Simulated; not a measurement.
**In3Sb: altered inputs and their outcomes**

This session on In3Sb sets out to alter the input in ways that users do by mistake, and trace each outcome to its cause.

Computed with an electronic-structure code (DFT PBEsol, scalar-relativistic, plane waves, PAW, unless a step's input says otherwise).

1 further run of the same task is left out (it didn't finish). Runs told in other sessions of the task aren't counted.

**1. Starting point**

It takes space group Pm-3m (No. 221, cubic). The conventional cell has a = 4.837 Å, b = 4.837 Å, c = 4.837 Å, α = 90.00°, β = 90.00°, γ = 90.00°. Around In (site symmetry 4/mmm) lie 8 In at 3.42 Å and 4 Sb at 3.42 Å. Sb (site symmetry m-3m) has 12 In at 3.42 Å in its first shell of neighbours.

Structure file:

```cif
data_structure
_symmetry_space_group_name_H-M 'P 1'
_symmetry_Int_Tables_number 1
_cell_length_a 4.8370
_cell_length_b 4.8370
_cell_length_c 4.8370
_cell_angle_alpha 90.000
_cell_angle_beta 90.000
_cell_angle_gamma 90.000
_cell_volume 113.17
loop_
_atom_site_label
_atom_site_type_symbol
_atom_site_fract_x
_atom_site_fract_y
_atom_site_fract_z
_atom_site_occupancy
In1 In 0.50000 0.50000 0.00000 1
In2 In 0.50000 0.00000 0.50000 1
In3 In 0.00000 0.50000 0.50000 1
Sb1 Sb 0.00000 0.00000 0.00000 1
```

The structure comes from the Materials Project (structure only); it is used as listed.

**2. The base run, which the others are set against**

input.yaml

```yaml
crystal:
  lattice:
    - [4.836962, 0.0, 0.0]
    - [0.0, 4.836962, 0.0]
    - [0.0, 0.0, 4.836962]
  atoms:
    - { symbol: In, position: [0.5, 0.5, 0.0] }
    - { symbol: In, position: [0.5, 0.0, 0.5] }
    - { symbol: In, position: [0.0, 0.5, 0.5] }
    - { symbol: Sb, position: [0.0, 0.0, 0.0] }
basis:
  ecutwfc: 420
kpoints:
  mp_grid: { grid: [10, 10, 10] }
hamiltonian:
  xc: pbesol
scf:
  occupations: { method: gaussian, width: 0.1 }
output:
  forces: true
  stress: true
  eigenvalues: true
  populations: true
  write_density: true
  write_potential: true
  elf: true
  volumetric_format: npy
```

It was run beforehand and gave: -5746.0333 eV/atom at zero smearing, pressure -2.70 GPa, largest force 0.000 eV/Å, no gap on the mesh, in 7 SCF cycles and 16 s.

The trials below also drop the population analysis, and some take a cap on SCF cycles, a coarser mesh or a wider smearing so that they end quickly.

**3. Trial 1: an altered input**

Edit input.yaml of step 2 so:

```diff
@@ -15,3 +15,3 @@
 hamiltonian:
-  xc: pbesol
+  xc: pbe96
 scf:
@@ -22,6 +22 @@
   eigenvalues: true
-  populations: true
-  write_density: true
-  write_potential: true
-  elf: true
-  volumetric_format: npy
```

On the command line:

```sh
dft run input.yaml --threads 1 --pin off --max-ram 2560MiB --backend cpu --events-out ev --progress --plain --runs-dir out
```

Standard output:

```text
Error: YAML parse error: error: line 16 column 7: hamiltonian.xc: unknown variant `pbe96`, expected one of `lda`, `lda-pw`, `pw92`, `pbe`, `pbesol`, `rpbe`, `revpbe`, `blyp`, `pbe0`, `revpbe0`, `b3lyp`, `b3lyp5`, `hse06`, `wpbeh`, `hiss`, `lc_wpbe`, `cam_b3lyp`, `hf`, `r2scan`, `r2scanh`, `r2scan0`, `r2scan50`
  --> <input>:16:7
   |
14 |   mp_grid: { grid: [10, 10, 10] }
15 | hamiltonian:
16 |   xc: pbe96
   |       ^ hamiltonian.xc: unknown variant `pbe96`, expected one of `lda`, `lda-pw`, `pw92`, `pbe`, `pbesol`, `rpbe`, `revpbe`, `blyp`, `pbe0`, `revpbe0`, `b3lyp`, `b3lyp5`, `hse06`, `wpbeh`, `hiss`, `lc_wpbe`, `cam_b3lyp`, `hf`, `r2scan`, `r2scanh`, `r2scan0`, `r2scan50`
17 | scf:
18 |   occupations: { method: gaussian, width: 0.1 }
   |
```

Wall time 0.04 s (1 thread of Intel Xeon at 2.50GHz (Skylake/Cascade Lake), shared host); peak memory 0.027 GiB.

Cause: The input was turned down. The fault is a functional's name that the program doesn't know. The name isn't in the program's list. The cure is a listed name.

**4. Trial 2**

Edit input.yaml of step 2 so:

```diff
@@ -18,2 +18,5 @@
   occupations: { method: gaussian, width: 0.1 }
+  max_iter: 2
+  convergence: { accept_max_iter: true }
+  initial_density: { chi_scale: 0, normalization: atom }
 output:
@@ -22,6 +25 @@
   eigenvalues: true
-  populations: true
-  write_density: true
-  write_potential: true
-  elf: true
-  volumetric_format: npy
```

On the command line:

```sh
dft run input.yaml --threads 1 --pin off --max-ram 2560MiB --backend cpu --events-out ev --progress --plain --runs-dir out
```

Standard output:

```text
Warning: output.stress: scf.convergence.accept_max_iter lets an SCF close with its threshold on dr2 unmet. What such a close leaves in the stress no threshold then bounds, and a free energy that looks settled does not show it. To mend it, remove scf.convergence.accept_max_iter
settings of this run that can trade accuracy for cost: scf.convergence.accept_max_iter: true. Do not mix this run's numbers with those of runs without the same settings; the input reference describes each key
Warning: RAYON_NUM_THREADS=1 ignored (pool sized by the plan → 1); use --threads N
Engine: dft, x86_64-unknown-linux-gnu
Pseudopotentials: kind: paw
Pseudopotential: In, paw, valence charge 13, recommended cutoff 420 eV (normal), In.paw
Pseudopotential: Sb, paw, valence charge 15, recommended cutoff 420 eV (normal), Sb.paw
Functional definition: PBEsol
  exchange = pbesol_x
  correlation = pbesol_c
Crystal: 4 atoms, lattice volume = 113.167 Å³
Basis set: ecut = 420 eV, 2205 PW (Γ), exchange–correlation on 72×72×72 points (8 copies of the dense FFT grid, shifted against one another)
Bands: 33, of which v1, the nominal top of the filled ones, is band 27 counted from 1 (26 counted from 0)
Symmetry: 48 space group operations
Space group: Pm-3m (ITA 221), of the structure as read, at distance tolerance 4.8e-5 Å
k-points: 56 of 1000
Non-local potential: In, projectors of the file, l = 0: 2, l = 1: 2, l = 2: 2, l = 3: 2
Non-local potential: Sb, projectors of the file, l = 0: 2, l = 1: 2, l = 2: 2, l = 3: 2
PAW form: soft (Blöchl's): semilocal exchange-correlation on the pseudo side does not see the compensation charge
PAW frozen core: In, regenerated for the run's functional, and the local potential with it (the file was generated under x = pbe(κ = 0.804, μ = 0.2195149727645171), c = pbe(β = 0.06672455060314922))
PAW frozen core: Sb, regenerated for the run's functional, and the local potential with it (the file was generated under x = pbe(κ = 0.804, μ = 0.2195149727645171), c = pbe(β = 0.06672455060314922))
PAW one-centre angular grid: In, 590 points (default); XC on 64 Gauss nodes
PAW one-centre angular grid: Sb, 590 points (default); XC on 64 Gauss nodes
Initial density: superposition of atomic densities (neutral atoms: chi_scale 0, normalization atom)
Initial wavefunctions: pseudopotential atomic-orbital guess
Functional: x = pbesol(κ = 0.804, μ = 0.12345679012345678), c = pbesol(β = 0.046)
iter 1 solved again at ethr=7.06e-4 eV; its pass at ethr=3.10e-3 eV (dr2=3.81e-1 eV) is discarded
SCF iter   1: F=—  HF=-22984.280113 eV  |F-HF|=—  |Δ(HF+E_count)|=         —  Δρ=1.27e-2  dr2=3.84e-1  ethr=7.06e-4  ⟨swp⟩=4.0  Hψ=19380  notcnv=0
preconditioner: auto → Kerker (q_TF=auto, 2.412 Å⁻¹)  [metal: Δε(μ)=0.023 eV  Ē_g=13.382 eV  σ=0.100 eV  W_gap=0.13  n_scr=26 (ndim 8)  ℏωp=23.2 eV  f_vac=0.000  D(μ)=2.38/eV (n_scr^D=18)]
SCF iter   2: F=-22984.092312 eV  HF=-22984.176785 eV  |F-HF|=8.45e-2  |Δ(HF+E_count)|=   1.03e-1  Δρ=7.70e-3  dr2=1.25e-1  ethr=7.06e-4  ⟨swp⟩=4.0  Hψ=11623  notcnv=0
stopped at the declared iteration budget: scf.max_iter = 2 spent with dr2 = 1.3e-1 eV against the standard gate 1.0e-7 eV (scf.convergence.accept_max_iter; the run is reported unconverged — every observable carries the unconverged density's error)
SCF 1 stopped at its iteration budget after 2 iterations (unconverged): F = -22984.092312 eV  dr2 = 1.25e-1
SCF stopped at the declared iteration budget after 2 iterations (unconverged)
Free energy (F): -22984.092312 eV
Harris-Foulkes:  -22984.176785 eV  (|F-HF|=8.45e-2)
Internal energy: -22984.079698 eV  (E = F + TS)
E sigma→0 (E₀):  -22984.086005 eV
Entropy (-TS):   -0.012614 eV (-3.153 meV/atom)
Fermi energy:    9.327416 eV
--- Per-component energies (eV) ---
  E_band       = -257.120482
  E_kinetic    = 928.756268
  E_local      = -4858.620074  (includes V_loc(G=0)·N_el)
  E_nonlocal   = 1461.205372
  E_hartree    = 1987.078868
  E_xc         = -779.232700
  E_vxc        = -397.144320  (∫ρ·V_xc dr)
  E_paw        = -16739.125556  (= ΣΔE_a)
  E_vpaw       = -1381.515422  (= ΣTr[D̂ρ^β])
  E_aug_tail   = 0.000072  (compensation charges beyond the density's cutoff)
  E_ewald      = -4985.181514
  E_core_change = 1.039565  (= ΣΔE_core)
  E_smearing   = -0.012614  (= −TS)
  E_closure    = 0.000000  (closes the sum)
  Σ components = -22984.092312   (vs F -22984.092312, Δ=0.00e0)
--- Forces (eV/Å), atoms counted from 1 ---
  atom   1  In     0.00000000     0.00000000     0.00000000
  atom   2  In    -0.00000000     0.00000000     0.00000000
  atom   3  In    -0.00000000    -0.00000000     0.00000000
  atom   4  Sb     0.00000000     0.00000000    -0.00000000
  max |Σ_I F_I| component: 4.19e-23 eV/Å
--- Stress (GPa, compression-positive) ---
       -2.556294       0.000000       0.000000
        0.000000      -2.556294      -0.000000
        0.000000       0.000000      -2.556294
  P = ⅓ Tr σ = -2.5563 GPa (-25.563 kbar)
--- Band table (eV; the first three rows and the last of 56) ---
  k-point 0: bands = ["-19.2646", "-19.2646", "-19.2646", "-19.2621", "-19.2621", "-4.8354", "-4.8310", "-4.8310", "-4.8310", "-4.7002", "-4.7002", "-4.5865", "-4.5865", "-4.5865", "-4.5216", "-4.5216", "-4.4438", "-4.4133", "-4.4133", "-4.4133", "-1.0364", "4.0683", "6.5756", "6.5756", "6.5756", "7.1093", "7.1093", "11.6812", "11.6812", "11.6812", "13.2779", "13.2779", "13.2779"]
  k-point 1: bands = ["-19.2646", "-19.2646", "-19.2646", "-19.2620", "-19.2620", "-4.8293", "-4.8277", "-4.8223", "-4.8223", "-4.6991", "-4.6942", "-4.5882", "-4.5875", "-4.5875", "-4.5271", "-4.5215", "-4.4487", "-4.4242", "-4.4242", "-4.4133", "-0.9849", "3.8864", "5.9907", "6.6487", "6.6487", "7.1499", "7.9988", "11.4405", "11.5334", "11.5334", "12.8118", "13.0978", "13.0978"]
  k-point 2: bands = ["-19.2647", "-19.2647", "-19.2646", "-19.2620", "-19.2617", "-4.8249", "-4.8061", "-4.7969", "-4.7969", "-4.6961", "-4.6772", "-4.5926", "-4.5905", "-4.5905", "-4.5434", "-4.5212", "-4.4627", "-4.4550", "-4.4550", "-4.4133", "-0.8355", "3.3658", "5.6153", "6.8629", "6.8629", "7.2656", "9.1932", "11.0182", "11.0182", "11.0209", "11.9861", "13.0175", "13.0175"]
  k-point 55: bands = ["-19.2651", "-19.2651", "-19.2651", "-19.2605", "-19.2605", "-4.8054", "-4.7429", "-4.7429", "-4.7429", "-4.7064", "-4.7064", "-4.7064", "-4.5603", "-4.5603", "-4.5603", "-4.5510", "-4.5510", "-4.4411", "-4.4411", "-4.4411", "0.8438", "5.0810", "5.0810", "5.0810", "5.4496", "5.4496", "5.4496", "6.3773", "14.6239", "14.6239", "14.6239", "17.2678", "17.2678"]
settings of this run that can trade accuracy for cost: scf.convergence.accept_max_iter: true. Do not mix this run's numbers with those of runs without the same settings; the input reference describes each key
```

Run time: 31 s. Hardware: 1 thread of Intel Xeon at 2.50GHz (Skylake/Cascade Lake), shared host; peak memory 0.49 GiB.

What went wrong: The run did not converge. The fault is an unconverged density accepted at the iteration limit. The numbers come from a density that isn't self-consistent. Remedy: a higher limit and no acceptance.

**5. Trial 3: the input is changed**

Edit input.yaml of step 2 so:

```diff
@@ -11,3 +11,3 @@
 basis:
-  ecutwfc: 420
+  ecutwfc: 90
 kpoints:
@@ -18,2 +18,3 @@
   occupations: { method: gaussian, width: 0.1 }
+  max_iter: 72
 output:
@@ -22,6 +23 @@
   eigenvalues: true
-  populations: true
-  write_density: true
-  write_potential: true
-  elf: true
-  volumetric_format: npy
```

On the command line:

```sh
dft run input.yaml --threads 1 --pin off --max-ram 2560MiB --backend cpu --events-out ev --progress --plain --runs-dir out
```

Standard output:

```text
Warning: basis.ecutwfc = 90 eV is below the records' recommended 420 eV, and the density's cutoff is lower with it unless basis.ecutrho_ratio is high enough to keep the records' density cutoff: compare with a run at a higher cutoff
Warning: RAYON_NUM_THREADS=1 ignored (pool sized by the plan → 1); use --threads N
Engine: dft, x86_64-unknown-linux-gnu
Pseudopotentials: kind: paw
Pseudopotential: In, paw, valence charge 13, recommended cutoff 420 eV (normal), In.paw
Pseudopotential: Sb, paw, valence charge 15, recommended cutoff 420 eV (normal), Sb.paw
Functional definition: PBEsol
  exchange = pbesol_x
  correlation = pbesol_c
Crystal: 4 atoms, lattice volume = 113.167 Å³
Basis set: ecut = 90 eV, 203 PW (Γ), exchange–correlation on 30×30×30 points (8 copies of the dense FFT grid, shifted against one another)
Bands: 33, of which v1, the nominal top of the filled ones, is band 27 counted from 1 (26 counted from 0)
Symmetry: 48 space group operations
Space group: Pm-3m (ITA 221), of the structure as read, at distance tolerance 4.8e-5 Å
k-points: 56 of 1000
Non-local potential: In, projectors of the file, l = 0: 2, l = 1: 2, l = 2: 2, l = 3: 2
Non-local potential: Sb, projectors of the file, l = 0: 2, l = 1: 2, l = 2: 2, l = 3: 2
PAW form: soft (Blöchl's): semilocal exchange-correlation on the pseudo side does not see the compensation charge
PAW frozen core: In, regenerated for the run's functional, and the local potential with it (the file was generated under x = pbe(κ = 0.804, μ = 0.2195149727645171), c = pbe(β = 0.06672455060314922))
PAW frozen core: Sb, regenerated for the run's functional, and the local potential with it (the file was generated under x = pbe(κ = 0.804, μ = 0.2195149727645171), c = pbe(β = 0.06672455060314922))
PAW one-centre angular grid: In, 590 points (default); XC on 64 Gauss nodes
PAW one-centre angular grid: Sb, 590 points (default); XC on 64 Gauss nodes
Initial density: superposition of atomic densities (neutral atoms: chi_scale 0, normalization atom), corrected by the library's trained network
Initial wavefunctions: pseudopotential atomic-orbital guess
Functional: x = pbesol(κ = 0.804, μ = 0.12345679012345678), c = pbesol(β = 0.046)
SCF iter   1: F=—  HF=-22191.491771 eV  |F-HF|=—  |Δ(HF+E_count)|=         —  Δρ=1.12e0  dr2=1.21e3  ethr=1.77e-3  ⟨swp⟩=7.1  Hψ=8289  notcnv=0
preconditioner: auto → Kerker (q_TF=auto, 2.412 Å⁻¹)  [metal: Δε(μ)=0.014 eV  Ē_g=8.181 eV  σ=0.100 eV  W_gap=0.08  n_scr=26 (ndim 8)  ℏωp=25.7 eV  f_vac=0.007  D(μ)=3.30/eV (n_scr^D=26)]
SCF iter   2: F=—  HF=-21853.133490 eV  |F-HF|=—  |Δ(HF+E_count)|=    3.38e2  Δρ=7.50e-1  dr2=5.30e2  ethr=1.77e-3  ⟨swp⟩=4.0  Hψ=6107  notcnv=0  defer=63
SCF iter   3: F=—  HF=-21574.624780 eV  |F-HF|=—  |Δ(HF+E_count)|=    2.79e2  Δρ=1.36e-1  dr2=3.42e1  ethr=1.77e-3  ⟨swp⟩=4.6  Hψ=7720  notcnv=0  defer=62
SCF iter   4: F=—  HF=-21561.062065 eV  |F-HF|=—  |Δ(HF+E_count)|=    1.36e1  Δρ=4.01e-2  dr2=2.71e0  ethr=1.77e-3  ⟨swp⟩=5.4  Hψ=6261  notcnv=0  defer=74
SCF iter   5: F=—  HF=-21563.219975 eV  |F-HF|=—  |Δ(HF+E_count)|=    2.16e0  Δρ=6.38e-2  dr2=1.26e1  ethr=1.77e-3  ⟨swp⟩=4.3  Hψ=6044  notcnv=0  defer=69  recentre
SCF iter   6: F=—  HF=-21559.421953 eV  |F-HF|=—  |Δ(HF+E_count)|=    3.80e0  Δρ=1.97e-2  dr2=1.38e0  ethr=1.77e-3  ⟨swp⟩=4.3  Hψ=5609  notcnv=0  defer=69
SCF iter   7: F=—  HF=-21559.143744 eV  |F-HF|=—  |Δ(HF+E_count)|=   2.78e-1  Δρ=6.60e-3  dr2=6.25e-2  ethr=1.77e-3  ⟨swp⟩=3.3  Hψ=3985  notcnv=0  defer=69
SCF iter   8: F=—  HF=-21559.210331 eV  |F-HF|=—  |Δ(HF+E_count)|=   6.66e-2  Δρ=1.11e-2  dr2=4.70e-1  ethr=1.16e-4  ⟨swp⟩=2.2  Hψ=3690  notcnv=0  defer=69
SCF iter   9: F=—  HF=-21559.175801 eV  |F-HF|=—  |Δ(HF+E_count)|=   3.45e-2  Δρ=1.76e-3  dr2=1.03e-2  ethr=1.16e-4  ⟨swp⟩=2.1  Hψ=3071  notcnv=0  defer=69
SCF iter  10: F=—  HF=-21559.176292 eV  |F-HF|=—  |Δ(HF+E_count)|=   4.90e-4  Δρ=1.31e-3  dr2=8.02e-3  ethr=1.90e-5  ⟨swp⟩=1.3  Hψ=2199  notcnv=0  defer=69
SCF iter  11: F=—  HF=-21559.175957 eV  |F-HF|=—  |Δ(HF+E_count)|=   3.34e-4  Δρ=1.04e-3  dr2=4.87e-3  ethr=1.49e-5  ⟨swp⟩=1.2  Hψ=1792  notcnv=0  defer=69
SCF iter  12: F=—  HF=-21559.175517 eV  |F-HF|=—  |Δ(HF+E_count)|=   4.41e-4  Δρ=4.41e-4  dr2=8.91e-4  ethr=9.02e-6  ⟨swp⟩=1.6  Hψ=1831  notcnv=0  defer=69
SCF iter  13: F=—  HF=-21559.175418 eV  |F-HF|=—  |Δ(HF+E_count)|=   9.87e-5  Δρ=3.23e-5  dr2=9.45e-7  ethr=1.65e-6  ⟨swp⟩=1.9  Hψ=1926  notcnv=0  defer=69
SCF iter  14: F=—  HF=-21559.215172 eV  |F-HF|=—  |Δ(HF+E_count)|=   3.98e-2  Δρ=9.91e-5  dr2=1.30e-5  ethr=1.75e-9  ⟨swp⟩=3.7  Hψ=4975  notcnv=0  defer=68
SCF iter  15: F=—  HF=-21559.215173 eV  |F-HF|=—  |Δ(HF+E_count)|=   5.79e-7  Δρ=7.68e-5  dr2=6.04e-6  ethr=1.75e-9  ⟨swp⟩=1.9  Hψ=2248  notcnv=0  defer=68
SCF iter  16: F=—  HF=-21559.215174 eV  |F-HF|=—  |Δ(HF+E_count)|=   1.04e-6  Δρ=3.36e-5  dr2=1.36e-6  ethr=1.75e-9  ⟨swp⟩=2.4  Hψ=3423  notcnv=0  defer=68
SCF iter  17: F=—  HF=-21559.215174 eV  |F-HF|=—  |Δ(HF+E_count)|=   2.22e-7  Δρ=2.22e-5  dr2=5.89e-7  ethr=1.75e-9  ⟨swp⟩=1.2  Hψ=1796  notcnv=0  defer=68
SCF iter  18: F=-21559.215174 eV  HF=-21559.215174 eV  |F-HF|=7.75e-10  |Δ(HF+E_count)|=   1.26e-7  Δρ=1.55e-6  dr2=2.00e-9  ethr=1.85e-10  ⟨swp⟩=9.2  Hψ=10523  notcnv=0
Error: refused after 18 iterations: one_centre_occupation = 2.08e0 (threshold 2.00e0); read on the Sb atom at site 3 (counted from 0), in its partial waves of l = 2. The loop had accepted its state. The figure is how many electrons the atom's PAW partial-wave expansion lays in one spin orbital inside its sphere. Of a state that the partial waves describe, at an atom whose sphere does not reach far into another's, it is at most what a level can hold: about one, and more with the corrected tetrahedra; the threshold leaves room over one. Most likely the run has filled a ghost state, a level that the dataset's projectors bind and the atom lacks (a dataset that is sound under one functional can have one under another), or spheres, of atoms or of an atom and its images, overlap so deeply that the expansion counts electrons twice. The SCF's residuals do not see that, and the energy, the forces and the levels can be wrong by many eV: no result is given. To try: another dataset for the element (`hamiltonian.pseudopotentials`: `source: dft` if the run read another table, another `kind`, or another file under `paw`); where atoms stand so close that spheres overlap deeply, one of a smaller sphere or a norm-conserving one, and a check of the cell and the positions; where they do not, in a run that starts from atoms and not from what this one saved, a damped mixing, which may end on a state that leaves the ghost empty: `scf.mixing.preconditioner: none` with `scf.mixing.beta` at its default or smaller; at another step of the mixing, smaller or larger, or under a restart policy an SCF can converge to a state of higher free energy: the input reference at `scf.mixing.restart` says how to compare two converged runs, both of this deck on this dataset (the refused run is not one); this check reads filled levels alone, so hold a damped run's empty levels and gap against another dataset's. If no spheres overlap deeply and the dataset is of this program's library, report it, with the deck
```

Wall time 8.2 s (1 thread of Intel Xeon at 2.50GHz (Skylake/Cascade Lake), shared host); peak memory 0.31 GiB.

Cause: The fault is a cutoff far under the potentials' need. The plane waves can't represent the pseudo-wavefunctions. The cure is the recommended cutoff.

(Continued in part 2 of 2.)
